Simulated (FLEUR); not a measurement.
The structure is hexagonal, space group P-6m2 (No. 187). Conventional cell: a = 2.652 Å, b = 2.652 Å, c = 4.327 Å, α = 90.00°, β = 90.00°, γ = 120.00°. Around Rh (site symmetry -6m2) lie 6 Li at 2.65 Å and 6 Rh at 2.65 Å. Li (site symmetry -6m2) has 6 Rh at 2.65 Å and 6 Li at 2.65 Å as nearest neighbours. The cell comes from a database or a generator and needn't be the stable form of this composition.

```csv
task,level,spin,k mesh,gmax,muffin-tin radii,lmax,max iterations,mixing factor,kmax,mesh quality,gap on the mesh (eV),V0 of scaled cells (Å³/atom),B0 (GPa)
equation of state,PBEsol,off,11 × 11 × 6,13.5 1/bohr,"Rh 2.25, Li 1.77 bohr","Rh 9, Li 8",-,-,4.36 1/bohr,not flagged,-,12.88,(a)
single point,HSE06,off,5 × 5 × 3,11.9 1/bohr,"Rh 2.32, Li 1.83 bohr","Rh 9, Li 8",30,0.05,3.83 1/bohr,coarse,none,-,-
single point,PBE0,off,5 × 5 × 3,11.8 1/bohr,"Rh 2.32, Li 1.83 bohr","Rh 9, Li 7",30,0.05,3.8 1/bohr,coarse,none,-,-
equation of state,LDA,off,11 × 11 × 6,13.5 1/bohr,"Rh 2.25, Li 1.77 bohr","Rh 9, Li 8",-,-,4.36 1/bohr,not flagged,-,12.48,143
```

Alike in all rows: potentials or basis all-electron, FLAPW; cell as given; smearing fermi-dirac 0.05 eV.

**Question.** Estimate the missing entries.

**Answer.** (a) 130.

Caveats: some runs use coarse meshes; the cell was scaled at fixed shape and fractional positions, which overstates the stiffness of a crystal with free parameters, most of all of layers and chains (some runs); core states are solved in the semilocal potential (some runs).

A k mesh can miss the band edges, and the runs leave out spin-orbit coupling on Rh.

A gap of «none» marks a metal or a gap under the smearing width.

Not every run made on this cell is shown here.

Wall time of the runs with 2 atoms in the input, where recorded: HSE06 single point, 6.4 min on 2 threads of AMD EPYC 9R45 (Zen 5); PBE0 single point, 12 min on 2 threads of Intel Xeon Platinum 8259CL (Skylake/Cascade Lake). Launch command of the longer: `inpgen -f crystal.txt -profile fastHighL; fleur -warn_only`. The times give a sense of scale, and aren't a controlled comparison. The hosts were shared with other jobs.
